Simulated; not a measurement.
**Ga: response to strain**

Aim: deform Ga (zz strain of +1 %) and compute stress, forces and field gradients with LAPW, PAW and all-electron datasets made for the crystal.

Method: DFT PBE, scalar-relativistic.

## Step 1: Starting point

Symmetry: Cmcm, No. 63, orthorhombic system. Conventional cell: a = 2.900 Å, b = 8.130 Å, c = 3.170 Å, α = 90.00°, β = 90.00°, γ = 90.00°. Around Ga (site symmetry m2m) lie 8 Ga at 2.68 to 2.90 Å.

Coordinates:

```
Ga
1.0
     1.45000   -4.06500    0.00000
     1.45000    4.06500    0.00000
     0.00000    0.00000    3.17000
Ga
2
Cartesian
  1.4500 -2.9837 0.7925
  1.4500 2.9837 2.3775
```

Atoms are numbered in the order of the input: Ga1, Ga2.

## Step 2: The deformed structure

Space group Cmcm before, Cmcm after.

## Step 3: All-electron LAPW

input.yaml

```yaml
crystal:
  lattice:
    - [1.45, -4.065, 0.0]
    - [1.45, 4.065, 0.0]
    - [0.0, 0.0, 3.2017]
  atoms:
    - { symbol: Ga, position: [0.867, 0.133, 0.25] }
    - { symbol: Ga, position: [0.133, 0.867, 0.75] }
kpoints:
  mp_grid: { grid: [12, 12, 10] }
  band_path:
    path:
      - [0.0, 0.0, 0.0]
      - [-0.5, 0.5, 0.0]
      - [-0.2818093587, 0.7181906413, 0.0]
      - [0.2818093587, 0.2818093587, 0.0]
      - [0.0, 0.0, 0.0]
      - [0.0, 0.0, 0.5]
      - [0.2818093587, 0.2818093587, 0.5]
      - [-0.2818093587, 0.7181906413, 0.5]
      - [-0.5, 0.5, 0.5]
    npoints: 5
scf:
  occupations: { method: fermi_dirac, width: 0.08 }
hamiltonian:
  xc: pbe
  pseudopotentials: { kind: all_electron, lapw: { basis_error: 0.001 } }
output:
  forces: true
  stress: true
  eigenvalues: true
```

The run is started by

```bash
dft run input.yaml --threads 1 --pin off --max-ram 3072MiB --backend cpu --events-out ev --progress --plain --runs-dir out
```

Standard output, cut to the lines that bear on the results:

```text
LAPW: plane waves up to 8.184 Å⁻¹, error target 1.0e-3 eV per atom; small_component_spin mean_spin; Ga in spheres of 1.345 Å, 21 of its electrons in bands, Dirac shells []
[...]
Pseudopotentials: kind: all_electron
Pseudopotential: Ga, LAPW, valence charge 21, Koelling and Harmon's equation, gaussian nucleus
Functional definition: PBE
[...]
Crystal: 2 atoms, lattice volume = 37.743 Å³
Basis set: ecut = 255.18537146172685 eV, 349 PW (Γ), FFT grids on a1+a2, a2, a3, exchange–correlation at level 2
Bands: 26, of which v1, the nominal top of the filled ones, is band 21 counted from 1 (20 counted from 0)
Symmetry: 8 space group operations
Space group: Cmcm (ITA 63), of the structure as read, at distance tolerance 3.4e-5 Å
k-points: 258 of 1440
[...]
SCF iter   1: F=—  HF=-105799.705379 eV  |F-HF|=—  |Δ(HF+E_count)|=         —  Δρ=1.23e-2  dr2=3.74e-2  ethr=8.86e-5  ⟨swp⟩=3.0  Hψ=44998  notcnv=0
[...]
SCF iter   8: F=-105799.642316 eV  HF=-105799.642316 eV  |F-HF|=4.37e-10  |Δ(HF+E_count)|=   1.31e-8  Δρ=7.15e-6  dr2=1.90e-8  ethr=8.41e-10  ⟨swp⟩=2.2  Hψ=18972  notcnv=0
[...]
NSCF: frozen V_eff on 41 k-points
SCF converged after 8 iterations
Free energy (F): -105799.642316 eV
[...]
E sigma→0 (E₀):  -105799.633375 eV
Entropy (-TS):   -0.017881 eV (-8.941 meV/atom)
Fermi energy:    11.800222 eV
[...]
--- Forces (eV/Å), atoms counted from 1 ---
  atom   1  Ga    -0.00000000     0.18732747    -0.00000000
  atom   2  Ga     0.00000000    -0.18732747     0.00000000
[...]
--- Stress (GPa, compression-positive) ---
       -1.097889       0.000000       0.000000
        0.000000       2.246093      -0.000000
        0.000000      -0.000000       2.064570
  P = ⅓ Tr σ = 1.0709 GPa (10.709 kbar)
--- Band table (eV; the first three rows and the last of 258) ---
  k-point 0: bands = ["-132.0366", "-132.0357", "-82.7787", "-82.7745", "-82.7680", "-82.7673", "-82.7589", "-82.7511", "-3.3767", "-3.3591", "-3.2893", "-3.2756", "-3.0848", "-3.0723", "-3.0405", "-3.0284", "-3.0218", "-2.8698", "0.6164", "9.5890", "10.2278", "14.4776", "18.1459", [...]
[...]
```

Run time: 46 s. Hardware: 1 thread of Intel Xeon Platinum 8375C at 2.90GHz (Ice Lake), shared host; peak memory 0.67 GiB.

Read from it: pressure 1.07 GPa; no gap; largest force 0.187 eV/Å.

## Step 4: PAW with frozen cores

input.yaml

```yaml
crystal:
  lattice:
    - [1.45, -4.065, 0.0]
    - [1.45, 4.065, 0.0]
    - [0.0, 0.0, 3.2017]
  atoms:
    - { symbol: Ga, position: [0.867, 0.133, 0.25] }
    - { symbol: Ga, position: [0.133, 0.867, 0.75] }
kpoints:
  mp_grid: { grid: [12, 12, 10] }
scf:
  occupations: { method: fermi_dirac, width: 0.08 }
hamiltonian:
  xc: pbe
  pseudopotentials: { kind: paw }
output:
  forces: true
  stress: true
  eigenvalues: true
  efg: { contact_densities: true }
```

The run is started by

```bash
dft run input.yaml --threads 1 --pin off --max-ram 3072MiB --backend cpu --events-out ev --progress --plain --runs-dir out
```

Standard output, cut to the lines that bear on the results:

```text
[...]
Pseudopotentials: kind: paw
Pseudopotential: Ga, paw, valence charge 13, recommended cutoff 420 eV (normal)
[... 1 set-up line as earlier in the session ...]
[...]
Crystal: 2 atoms, lattice volume = 37.743 Å³
Basis set: ecut = 420 eV, 735 PW (Γ), exchange–correlation on 60×60×48 points (8 copies of the dense FFT grid, shifted against one another)
Bands: 17, of which v1, the nominal top of the filled ones, is band 13 counted from 1 (12 counted from 0)
[... 2 set-up lines as earlier in the session ...]
k-points: 258 of 1440
[...]
SCF iter   1: F=—  HF=-7565.989730 eV  |F-HF|=—  |Δ(HF+E_count)|=         —  Δρ=1.18e-3  dr2=5.61e-4  ethr=1.77e-3  ⟨swp⟩=5.2  Hψ=20265  notcnv=0
[...]
  atom   1  Ga     0.00000000     0.18744833     0.00000000
  atom   2  Ga    -0.00000000    -0.18744833    -0.00000000
[...]
--- Stress (GPa, compression-positive) ---
       -1.117944       0.000000       0.000000
        0.000000       2.225464      -0.000000
        0.000000      -0.000000       2.037421
  P = ⅓ Tr σ = 1.0483 GPa (10.483 kbar)
--- PAW observables at the nuclei: V_zz in 10²¹ V/m², potentials from the cell's mean, atoms counted from 1 ---
  atom   1  Ga V_zz =    -2.775628   η = 0.3100   by run symmetry: allowed
            electrostatic potential = -4132.986905 V   contact ρ = 187440.608819 e/Å³
  atom   2  Ga V_zz =    -2.775628   η = 0.3100   by run symmetry: allowed
            electrostatic potential = -4132.986905 V   contact ρ = 187440.608819 e/Å³
--- Band table (eV; the first three rows and the last of 258) ---
  k-point 0: bands = ["-5.4336", "-5.4159", "-5.3461", "-5.3320", "-5.1411", "-5.1293", "-5.0968", "-5.0854", "-5.0785", "-4.9267", "-1.4385", "7.5341", "8.1711", "12.4214", "16.0912", "17.6190", "18.5407"]
[...]
```

Run time: 8.1 s. Hardware: 1 thread of Intel Xeon Platinum 8375C at 2.90GHz (Ice Lake), shared host; peak memory 0.48 GiB.

In short: pressure 1.05 GPa; no gap; largest force 0.187 eV/Å; Vzz Ga1 -2.78 (η = 0.31) (10²¹ V/m²).

## Step 5: Datasets made for this crystal

input.yaml: that of step 4 with these lines changed.

```diff
@@ -14,3 +14,3 @@
   xc: pbe
-  pseudopotentials: { kind: paw }
+  pseudopotentials: { kind: all_electron, datasets: crystal }
 output:
```

The run is started by

```bash
dft run input.yaml --threads 1 --pin off --max-ram 3072MiB --backend cpu --events-out ev --progress --plain --runs-dir out
```

Standard output:

```text
hamiltonian.pseudopotentials.datasets: crystal makes datasets for this crystal and solves the spheres of its atoms anew in each pass: cutoff 240.0 eV, the density's 960.0 eV; for an error of 0.50 meV an atom under PBE, 1.0 meV for the cell; an energy difference from a run of another recipe may be off by several times the error for the cell, under r2SCAN by more, where some 0.1 meV an atom stays at smaller errors; Ga in spheres of 1.344 Å, 13 of its electrons in bands
Engine: dft
[... 1 set-up line as earlier in the session ...]
Pseudopotential: Ga, paw, valence charge 13, recommended cutoff 240 eV (normal), Koelling and Harmon's equation, gaussian nucleus
[... 1 set-up line as earlier in the session ...]
  parameter kappa = 0.804
  parameter beta = 0.06672455060314922
  exchange = pbe_x(kappa = kappa, mu = beta*pi^2/3)
  correlation = pbe_c(beta = beta)
Crystal: 2 atoms, lattice volume = 37.743 Å³
Basis set: ecut = 240 eV, 317 PW (Γ), exchange–correlation on 48×48×36 points (8 copies of the dense FFT grid, shifted against one another)
Bands: 17, of which v1, the nominal top of the filled ones, is band 13 counted from 1 (12 counted from 0)
[... 2 set-up lines as earlier in the session ...]
k-points: 258 of 1440
Non-local potential: Ga, projectors of the file, l = 0: 1, l = 1: 1, l = 2: 2
PAW form: soft (Blöchl's): semilocal exchange-correlation on the pseudo side does not see the compensation charge
PAW one-centre angular grid: Ga, 590 points (default); XC on its mesh's 1909 points in the sphere
Initial density: superposition of atomic densities (neutral atoms: chi_scale 0, normalization atom)
Initial wavefunctions: pseudopotential atomic-orbital guess
Functional: x = pbe(κ = 0.804, μ = 0.2195149727645171), c = pbe(β = 0.06672455060314922)
iter 1 solved again at ethr=5.67e-4 eV; its pass at ethr=1.00e-1 eV (dr2=1.47e-1 eV) is discarded
SCF iter   1: F=—  HF=-105799.638788 eV  |F-HF|=—  |Δ(HF+E_count)|=         —  Δρ=1.93e-2  dr2=1.42e-1  ethr=5.67e-4  ⟨swp⟩=3.7  Hψ=22681  notcnv=0
preconditioner: auto → Kerker (q_TF=auto, 2.564 Å⁻¹)  [metal: Δε(μ)=0.014 eV  Ē_g=16.630 eV  σ=0.080 eV  W_gap=0.04  n_scr=12 (ndim 8)  ℏωp=30.8 eV  f_vac=0.000  D(μ)=0.84/eV (n_scr^D=4)]
SCF iter   2: F=—  HF=-105799.640071 eV  |F-HF|=—  |Δ(HF+E_count)|=   1.28e-3  Δρ=1.28e-2  dr2=6.23e-2  ethr=5.46e-4  ⟨swp⟩=2.0  Hψ=7863  notcnv=0  defer=2
SCF iter   3: F=—  HF=-105799.644630 eV  |F-HF|=—  |Δ(HF+E_count)|=   4.56e-3  Δρ=4.42e-3  dr2=7.82e-3  ethr=2.39e-4  ⟨swp⟩=2.0  Hψ=10070  notcnv=0  defer=3
SCF iter   4: F=—  HF=-105799.643623 eV  |F-HF|=—  |Δ(HF+E_count)|=   1.01e-3  Δρ=2.14e-3  dr2=1.84e-3  ethr=3.01e-5  ⟨swp⟩=3.0  Hψ=8992  notcnv=0
SCF iter   5: F=—  HF=-105799.642886 eV  |F-HF|=—  |Δ(HF+E_count)|=   7.37e-4  Δρ=1.01e-3  dr2=4.24e-4  ethr=7.07e-6  ⟨swp⟩=2.0  Hψ=9390  notcnv=0
iter 6 solved again at ethr=1.41e-8 eV; its pass at ethr=1.63e-6 eV (dr2=3.66e-6 eV) is discarded
SCF iter   6: F=—  HF=-105799.642780 eV  |F-HF|=—  |Δ(HF+E_count)|=   1.06e-4  Δρ=9.75e-5  dr2=3.54e-6  ethr=1.41e-8  ⟨swp⟩=3.0  Hψ=19048  notcnv=0
SCF iter   7: F=—  HF=-105799.642782 eV  |F-HF|=—  |Δ(HF+E_count)|=   1.57e-6  Δρ=5.70e-5  dr2=1.07e-6  ethr=1.36e-8  ⟨swp⟩=2.2  Hψ=7897  notcnv=0
SCF iter   8: F=—  HF=-105799.642782 eV  |F-HF|=—  |Δ(HF+E_count)|=   1.47e-7  Δρ=1.66e-5  dr2=1.45e-7  ethr=4.10e-9  ⟨swp⟩=3.0  Hψ=10456  notcnv=0
SCF iter   9: F=-105799.642782 eV  HF=-105799.642782 eV  |F-HF|=1.11e-8  |Δ(HF+E_count)|=   3.69e-8  Δρ=5.22e-6  dr2=1.57e-8  ethr=5.59e-10  ⟨swp⟩=3.0  Hψ=8461  notcnv=0
72 of the run's printed levels, from 15.85 eV on, may lie off, as they stand: their residual norms reach 0.070 eV (residual_norms_ev in the JSON report holds each one's)
SCF 1 converged in 9 iterations: F = -105799.642784 eV  dr2 = 1.57e-8
  Residual-converged pass: ⟨swp⟩=3.1  Hψ=9333  notcnv=0  max |occ|·‖R‖ = 5.2e-6 eV (tolerance 5.3e-6 eV)  dr2=1.54e-8  dr2_onsite=1.07e-8  max |Δocc| = 4.7e-9
SCF converged after 9 iterations
Free energy (F): -105799.642784 eV
Harris-Foulkes:  -105799.642784 eV  (|F-HF|=1.11e-8)
Internal energy: -105799.624902 eV  (E = F + TS)
E sigma→0 (E₀):  -105799.633843 eV
Entropy (-TS):   -0.017881 eV (-8.941 meV/atom)
Past the cutoff: the bands carry plane waves up to 1.75 times it, of which those up to 1.5 times it add -0.000285 eV an atom, each by itself; the spheres take 0.000614 eV an atom off the energy for waves past 1.75 times it
By the cutoff:   a pressure is off by up to 0.010 GPa (1.2 times the spheres' own share and the shells' term, over an atom's volume, and 0.004 GPa: a bound that held against runs at twice the plane waves)
Past the cutoffs: a stress includes 0.0032 GPa for waves and charges beyond them, in addition to the slope of what the spheres take
In the spheres:  the bands' charges fall short by 3.1e-6 e at most (sound up to 1e-3)
Fermi energy:    11.800291 eV
--- Per-component energies (eV) ---
  The terms above E_closure are by the made datasets' own strengths, without shells solved beside the bands.
--- Forces (eV/Å), atoms counted from 1 ---
  atom   1  Ga     0.00000000     0.18734414     0.00000000
  atom   2  Ga    -0.00000000    -0.18734414    -0.00000000
  max |Σ_I F_I| component: 0.00e0 eV/Å
--- Stress (GPa, compression-positive) ---
       -1.099346       0.000000       0.000000
        0.000000       2.247142      -0.000000
        0.000000      -0.000000       2.064340
  P = ⅓ Tr σ = 1.0707 GPa (10.707 kbar)
--- PAW observables at the nuclei: V_zz in 10²¹ V/m², potentials from the cell's mean, atoms counted from 1 ---
  atom   1  Ga V_zz =    -2.796361   η = 0.3087   by run symmetry: allowed
            electrostatic potential = -4132.969951 V   contact ρ = 187510.328318 e/Å³
  atom   2  Ga V_zz =    -2.796361   η = 0.3087   by run symmetry: allowed
            electrostatic potential = -4132.969951 V   contact ρ = 187510.328318 e/Å³
--- Band table (eV; the first three rows and the last of 258) ---
  k-point 0: bands = ["-3.3761", "-3.3588", "-3.2889", "-3.2756", "-3.0848", "-3.0714", "-3.0405", "-3.0275", "-3.0216", "-2.8695", "0.6164", "9.5889", "10.2279", "14.4777", "18.1460", "19.6780", "20.5995"]
  k-point 1: bands = ["-3.3673", "-3.3576", "-3.2880", "-3.2599", "-3.1026", "-3.0976", "-3.0219", "-3.0172", "-3.0125", "-2.8851", "0.7650", "9.7628", "10.1802", "13.1975", "19.8155", "19.8608", "20.7245"]
  k-point 2: bands = ["-3.3780", "-3.3092", "-3.2887", "-3.2250", "-3.1339", "-3.1333", "-3.0261", "-2.9889", "-2.9888", "-2.9257", "1.2130", "9.4966", "10.2781", "11.9974", "19.4913", "19.5326", "20.2164"]
  k-point 257: bands = ["-3.3120", "-3.3120", "-3.2376", "-3.2376", "-3.1067", "-3.1067", "-3.0346", "-3.0346", "-3.0046", "-3.0046", "6.1574", "6.1574", "7.5736", "7.5736", "21.3577", "21.3577", "23.2090"]
  guard bands above this table: 0 of the run's 17 bands, where the rule asks 2: the bands that hold charge and the lowest empty level above them stay in the table. A level can be missing at the table's top as with no guard band: raise scf.n_extra_bands
```

Wall time 23 s (1 thread of Intel Xeon Platinum 8375C at 2.90GHz (Ice Lake), shared host); peak memory 0.58 GiB.

Result: pressure 1.07 GPa; largest force 0.187 eV/Å; Vzz Ga1 -2.80 (η = 0.31) (10²¹ V/m²).

## Step 6: Side by side

Stress (GPa, compression positive):

```csv
method,xx,yy,zz,yz,xz,xy
LAPW,-1.10,2.25,2.06,0.00,0.00,0.00
PAW,-1.12,2.23,2.04,0.00,0.00,0.00
crystal datasets,-1.10,2.25,2.06,0.00,0.00,0.00
```

Forces (eV/Å):

```csv
atom,LAPW x,LAPW y,LAPW z,PAW x,PAW y,PAW z,crystal datasets x,crystal datasets y,crystal datasets z
Ga1,0.000,0.187,0.000,0.000,0.187,0.000,0.000,0.187,0.000
Ga2,0.000,-0.187,0.000,0.000,-0.187,0.000,0.000,-0.187,0.000
```

```
          method  pressure (GPa)  largest force (eV/Å)  Vzz Ga1 (10²¹ V/m²)  SCF cycles, all passes
            LAPW            1.07                 0.187                    –                       8
             PAW            1.05                 0.187                -2.78                       7
crystal datasets            1.07                 0.187                -2.80                       9
```

## Step 7: Summary of results

| quantity | value |
| --- | --- |
| pressure | LAPW 1.07, PAW 1.05, crystal datasets 1.07 GPa |
| largest shear or deviatoric stress (LAPW) | 2.17 GPa |

**Reading.** The largest part of the stress beyond the pressure is 2.17 GPa in size, in the xx component; the atoms are carried along and not relaxed. No run of the undeformed cell stands beside it, so the pressure holds what the given cell had before the change. PAW: stress within 0.03 GPa of LAPW, forces within 1 meV/Å. Crystal datasets: stress within 0.01 GPa of LAPW, forces within 1 meV/Å.
